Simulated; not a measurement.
# CH₆B₂Si: single points with varied inputs, part 2 of 2

Gaussian basis; the settings change from run to run. The steps go on from the part before.

## Step 7: rPW86-PBE/def2-mTZVP

Options: charge +1, multiplicity 2, high accuracy, the search for lower states set to off.

The input, in.yaml:

```yaml
crystal:
  periodic: [false, false, false]
  atoms:
    - {symbol: B, position_ang: [0.417331, -0.299461, -0.907441]}
    - {symbol: C, position_ang: [0.923697, -0.694213, 0.516642]}
    - {symbol: B, position_ang: [-0.496998, -0.452492, 0.976659]}
    - {symbol: Si, position_ang: [-0.961473, 1.046811, -0.241273]}
    - {symbol: H, position_ang: [0.830903, -0.748650, -1.932183]}
    - {symbol: H, position_ang: [1.654520, -1.450711, 0.779936]}
    - {symbol: H, position_ang: [1.450127, 0.280949, 0.209897]}
    - {symbol: H, position_ang: [-1.168754, -1.324067, 1.440800]}
    - {symbol: H, position_ang: [-0.285060, 2.338402, 0.047001]}
    - {symbol: H, position_ang: [-2.281093, 1.252331, -0.887037]}
basis:
  gaussian: {orbitals: def2-mTZVP}
total_charge: 1
magnetization: {spin_polarized: true, initial_magnetization: 1}
hamiltonian: {xc: {name: rPW86-PBE}}
accuracy: high
scf: {lower_state_search: off}
```

Run with:

```console
> dft run in.yaml --threads 2 --pin off --events-out ev --progress --plain --max-ram 4352MiB
```

The program printed, shortened:

```text
Functional definition: rPW86-PBE
  name "rPW86-PBE"
  cite "Murray, Lee & Langreth, J. Chem. Theory Comput. 5, 2754 (2009) doi:10.1021/ct900365q"
  cite "Perdew, Burke & Ernzerhof, Phys. Rev. Lett. 77, 3865 (1996) doi:10.1103/PhysRevLett.77.3865"
  parent pbe
[...]
2111 factors; integrals over basis functions are off by at most 4.0e-9 eV
[...]
mean field -10368.86741202 eV, -381.0488491210 hartree, gradient 3.0e-8 eV, S^2 0.754381; 0 other end points of the search recorded, 0 dependent functions left out
reference -10368.86742790 eV, -381.0488497044 hartree; 18, 17 occupied and 79, 80 virtual orbitals, 2111 factors
Total energy: -10368.86742790 eV, -381.0488497044 hartree
Checks for a lower state left out: stability, starts, cluster_reference, orbital_swaps, neighbouring_geometries, increment
```

Wall time 6 s (2 threads of Intel Xeon 6975P-C, shared host).

⟨S²⟩ 0.754.

## Step 8: B97M-V/aug-cc-pVTZ

This run has atoms shaken by 0.08 Å, the search for lower states set to full.

The input, in.yaml:

```yaml
crystal:
  periodic: [false, false, false]
  atoms:
    - {symbol: B, position_ang: [0.459752, -0.101345, -0.867498]}
    - {symbol: C, position_ang: [0.821129, -0.741373, 0.557545]}
    - {symbol: B, position_ang: [-0.484174, -0.524486, 0.954294]}
    - {symbol: Si, position_ang: [-1.017043, 0.899031, -0.267216]}
    - {symbol: H, position_ang: [0.796634, -0.751269, -1.932794]}
    - {symbol: H, position_ang: [1.631699, -1.426876, 0.715257]}
    - {symbol: H, position_ang: [1.392572, 0.429378, 0.176156]}
    - {symbol: H, position_ang: [-0.952374, -1.237944, 1.484112]}
    - {symbol: H, position_ang: [-0.217394, 2.327633, 0.129485]}
    - {symbol: H, position_ang: [-2.308653, 1.477957, -0.890416]}
basis:
  gaussian: {orbitals: aug-cc-pVTZ}
hamiltonian: {xc: {name: B97M-V}}
scf: {lower_state_search: full}
output: {forces: true}
```

Same command.

The program printed, shortened:

```text
Functional definition: B97M-V
  name "B97M-V"
  cite "Mardirossian & Head-Gordon, J. Chem. Phys. 142, 074111 (2015) doi:10.1063/1.4907719"
  cite "Becke, J. Chem. Phys. 107, 8554 (1997) doi:10.1063/1.475007"
  cite "Vydrov & Van Voorhis, J. Chem. Phys. 133, 244103 (2010) doi:10.1063/1.3521275"
  # Of w^i u^j: cxij and so on, Table III.
[...]
  gx(w, u) = cx00 + cx01*u + cx02*u^2 + (cx10 + cx11*u)*w
  gss(w, u) = css00 + css02*u^2 + css10*w + (css32*w^3 + css42*w^4)*u^2
  gos(w, u) = cos00 + cos01*u + cos03*u^3 + cos10*w + cos32*w^3*u^2
[...]
      + integral(e_c_pw_mod_opposite_spin*gos(b97_w_opposite, b97_u_opposite)) + vv10(b, c)
1385 factors; their error is unknown
[...]
mean field -10360.82929317 eV, -380.7534537016 hartree, gradient 5.7e-5 eV, S^2 0.000000; 0 other end points of the search recorded, 0 dependent functions left out
[...]
Atom 0 at     0.459752    -0.101345    -0.867498 Å, force     1.220254    -3.276592    -1.916030 eV/Å
Atom 1 at     0.821129    -0.741373     0.557545 Å, force     5.025231     1.754601    -1.883914 eV/Å
Atom 2 at    -0.484174    -0.524486     0.954294 Å, force    -0.048411     4.821649    -1.723303 eV/Å
Atom 3 at    -1.017043     0.899031    -0.267216 Å, force    -0.802011     4.878256     0.575978 eV/Å
Atom 4 at     0.796634    -0.751269    -1.932794 Å, force    -0.160518     1.124166     1.366258 eV/Å
Atom 5 at     1.631699    -1.426876     0.715257 Å, force     0.063909     0.017108     0.258845 eV/Å
Atom 6 at     1.392572     0.429378     0.176156 Å, force    -1.108944    -1.752363    -0.015325 eV/Å
Atom 7 at    -0.952374    -1.237944     1.484112 Å, force    -3.817654    -5.112857     3.240691 eV/Å
Atom 8 at    -0.217394     2.327633     0.129485 Å, force    -1.051138    -1.608892    -0.160273 eV/Å
Atom 9 at    -2.308653     1.477957    -0.890416 Å, force     0.679281    -0.845075     0.257073 eV/Å
Dipole moment:     0.186567    -0.194199     0.056267 e Å
```

Wall time 12 s (2 threads of Intel Xeon 6975P-C, shared host); peak memory 0.58 GiB.

Largest force 7.157 eV/Å, dipole 1.32 D.

## Step 9: r2SCAN/6-31G

Set apart from the defaults: atoms shaken by 0.03 Å.

The input, in.yaml:

```yaml
crystal:
  periodic: [false, false, false]
  atoms:
    - {symbol: B, position_ang: [0.388755, -0.306508, -0.906869]}
    - {symbol: C, position_ang: [0.924909, -0.703170, 0.496188]}
    - {symbol: B, position_ang: [-0.475006, -0.491173, 0.933348]}
    - {symbol: Si, position_ang: [-0.944469, 1.048327, -0.227349]}
    - {symbol: H, position_ang: [0.843814, -0.757002, -1.949875]}
    - {symbol: H, position_ang: [1.631366, -1.431514, 0.801785]}
    - {symbol: H, position_ang: [1.477331, 0.248707, 0.231338]}
    - {symbol: H, position_ang: [-1.172532, -1.334654, 1.381136]}
    - {symbol: H, position_ang: [-0.306371, 2.400954, 0.028426]}
    - {symbol: H, position_ang: [-2.278877, 1.192059, -0.939254]}
basis:
  gaussian: {orbitals: 6-31G}
hamiltonian: {xc: {name: r2SCAN}}
```

Same command.

The program printed:

```text
Functional definition: r2SCAN
  name "r2SCAN"
  cite "Furness, Kaplan, Ning, Perdew & Sun, J. Phys. Chem. Lett. 11, 8208 (2020) doi:10.1021/acs.jpclett.0c02405"
  cite "Furness, Kaplan, Ning, Perdew & Sun, J. Phys. Chem. Lett. 11, 9248 (2020) doi:10.1021/acs.jpclett.0c03077"
  parent r2scan
  parameter k0 = 0.174
  parameter k1 = 0.065
  parameter a1 = 4.9479
  exchange = r2scan_x(k0 = k0, k1 = k1, a1 = a1)
  correlation = r2scan_c
711 factors; integrals over basis functions are off by at most 2.2e-4 eV
mean field evaluation 1: about -10354.0677 eV, gradient 4.0e1 eV
mean field evaluation 2: about -10349.2103 eV, gradient 5.5e1 eV
mean field evaluation 4: about -10358.3290 eV, gradient 2.1e0 eV
mean field evaluation 8: about -10358.3330 eV, gradient 2.4e-2 eV
mean field -10358.33302799 eV, -380.6617176484 hartree, gradient 5.5e-5 eV, S^2 0.000000; 0 other end points of the search recorded, 0 dependent functions left out
reference -10358.33303701 eV, -380.6617179798 hartree; 18, 18 occupied and 34, 34 virtual orbitals, 711 factors
Total energy: -10358.33303701 eV, -380.6617179798 hartree
```

Run time: 0.8 s. Hardware: 2 threads of Intel Xeon 6975P-C, shared host.

## Step 10: rPW86-PBE/aug-cc-pVTZ

Options: multiplicity 3, atoms shaken by 0.03 Å, a point charge of 1.00 e beside it.

The input, in.yaml:

```yaml
crystal:
  periodic: [false, false, false]
  atoms:
    - {symbol: B, position_ang: [0.406943, -0.265826, -0.919470]}
    - {symbol: C, position_ang: [0.947040, -0.702253, 0.455242]}
    - {symbol: B, position_ang: [-0.514772, -0.472973, 0.994943]}
    - {symbol: Si, position_ang: [-0.925715, 1.050897, -0.251757]}
    - {symbol: H, position_ang: [0.802775, -0.777140, -1.996309]}
    - {symbol: H, position_ang: [1.623744, -1.419420, 0.819253]}
    - {symbol: H, position_ang: [1.476397, 0.274042, 0.233720]}
    - {symbol: H, position_ang: [-1.169615, -1.328585, 1.420380]}
    - {symbol: H, position_ang: [-0.301472, 2.339687, 0.075662]}
    - {symbol: H, position_ang: [-2.255060, 1.298049, -0.852066]}
basis:
  gaussian: {orbitals: aug-cc-pVTZ, point_charges: [{charge: 1.00, position_ang: [4.632, -0.996, -0.428]}]}
magnetization: {spin_polarized: true, initial_magnetization: 2}
hamiltonian: {xc: {name: rPW86-PBE}}
output: {forces: true}
```

The command is unchanged.

The program printed, shortened:

```text
Functional definition: rPW86-PBE
  name "rPW86-PBE"
  cite "Murray, Lee & Langreth, J. Chem. Theory Comput. 5, 2754 (2009) doi:10.1021/ct900365q"
  cite "Perdew, Burke & Ernzerhof, Phys. Rev. Lett. 77, 3865 (1996) doi:10.1103/PhysRevLett.77.3865"
  parent pbe
[...]
1385 factors; their error is unknown
[...]
a density is far from that of the atoms, so the factors are made again for it
1950 factors; integrals over basis functions are off by at most 9.0e-4 eV
mean field -10376.53480069 eV, -381.3306204574 hartree, gradient 1.0e-5 eV, S^2 2.006428; 0 other end points of the search recorded, 0 dependent functions left out
[...]
reference -10376.53507588 eV, -381.3306305706 hartree; 19, 17 occupied and 307, 309 virtual orbitals, 1950 factors
Total energy: -10376.53507588 eV, -381.3306305706 hartree
Atom 0 at     0.406943    -0.265826    -0.919470 Å, force     0.714334    -2.826612    -0.520883 eV/Å
Atom 1 at     0.947040    -0.702253     0.455242 Å, force    -0.680693     1.248955     0.361629 eV/Å
Atom 2 at    -0.514772    -0.472973     0.994943 Å, force     3.212358    -1.094806    -1.291588 eV/Å
Atom 3 at    -0.925715     1.050897    -0.251757 Å, force    -1.885902     1.967991    -0.914901 eV/Å
Atom 4 at     0.802775    -0.777140    -1.996309 Å, force    -0.829410     1.069113     0.576984 eV/Å
Atom 5 at     1.623744    -1.419420     0.819253 Å, force     0.658281    -1.198091     0.151896 eV/Å
Atom 6 at     1.476397     0.274042     0.233720 Å, force     0.788561     0.456419     0.585413 eV/Å
Atom 7 at    -1.169615    -1.328585     1.420380 Å, force    -1.022396    -0.004443     0.474667 eV/Å
Atom 8 at    -0.301472     2.339687     0.075662 Å, force     0.244935     0.288308     0.238763 eV/Å
Atom 9 at    -2.255060     1.298049    -0.852066 Å, force    -0.125557    -0.122106    -0.008972 eV/Å
Dipole moment:    -2.923124     0.820554     0.118590 e Å
```

It took 49 s on 2 threads of Intel Xeon 6975P-C, shared host; peak memory 1.9 GiB.

Largest force 3.631 eV/Å, dipole 14.59 D, ⟨S²⟩ 2.006.

## Step 11: The runs in one table

```tsv
level	charge	multiplicity	geometry	functions	energy (eV)	time
revPBE0/x2c-TZVPPall	0	3	relaxed	219	-10376.032	21 s
HSE06/def2-TZVPD	0	1	shaken	208	-10354.555	4.4 s
B97M-V/ANO-RCC-VTZP	0	1	relaxed	208	-10380.182	13 s
SPW92/def2-mTZVPP	0	1	relaxed	114	-10305.647	0.6 s
CAM-B3LYP/6-31++G**	0	1	relaxed	116	-10361.039	1.8 s
rPW86-PBE/def2-mTZVP	1	2	relaxed	97	-10368.867	6 s
B97M-V/aug-cc-pVTZ	0	1	shaken	326	-10360.829	12 s
r2SCAN/6-31G	0	1	shaken	52	-10358.333	0.8 s
rPW86-PBE/aug-cc-pVTZ	0	3	shaken, point charge	326	-10376.535	49 s
```

## Step 12: What came out

The summary covers parts 1 to 2.

```
                                         quantity                        value
                                             runs                            9
                                         quickest     SPW92/def2-mTZVPP, 0.6 s
                                          slowest  rPW86-PBE/aug-cc-pVTZ, 49 s
spread of total energies, same state and geometry                      74.5 eV
                  dipole, same state and geometry               1.07 to 1.19 D
```

What this shows: Run time spans a factor of 81, from SPW92/def2-mTZVPP to rPW86-PBE/aug-cc-pVTZ. The jobs differ in tasks and options as well as level. Total energies at one charge and spin differ by 75 eV between levels, so only differences within one level mean anything. Some of these runs are scalar-relativistic and others not, which shifts the totals of all-electron atoms past neon by eV; core potentials, where a basis has them, take the core out of the total altogether. At the PBE0-D4/def2-TZVP geometry and in the same state, runs without warnings or point charges leave forces up to 0.69 eV/Å (SPW92/def2-mTZVPP), against 7.2 eV/Å where the atoms were moved.
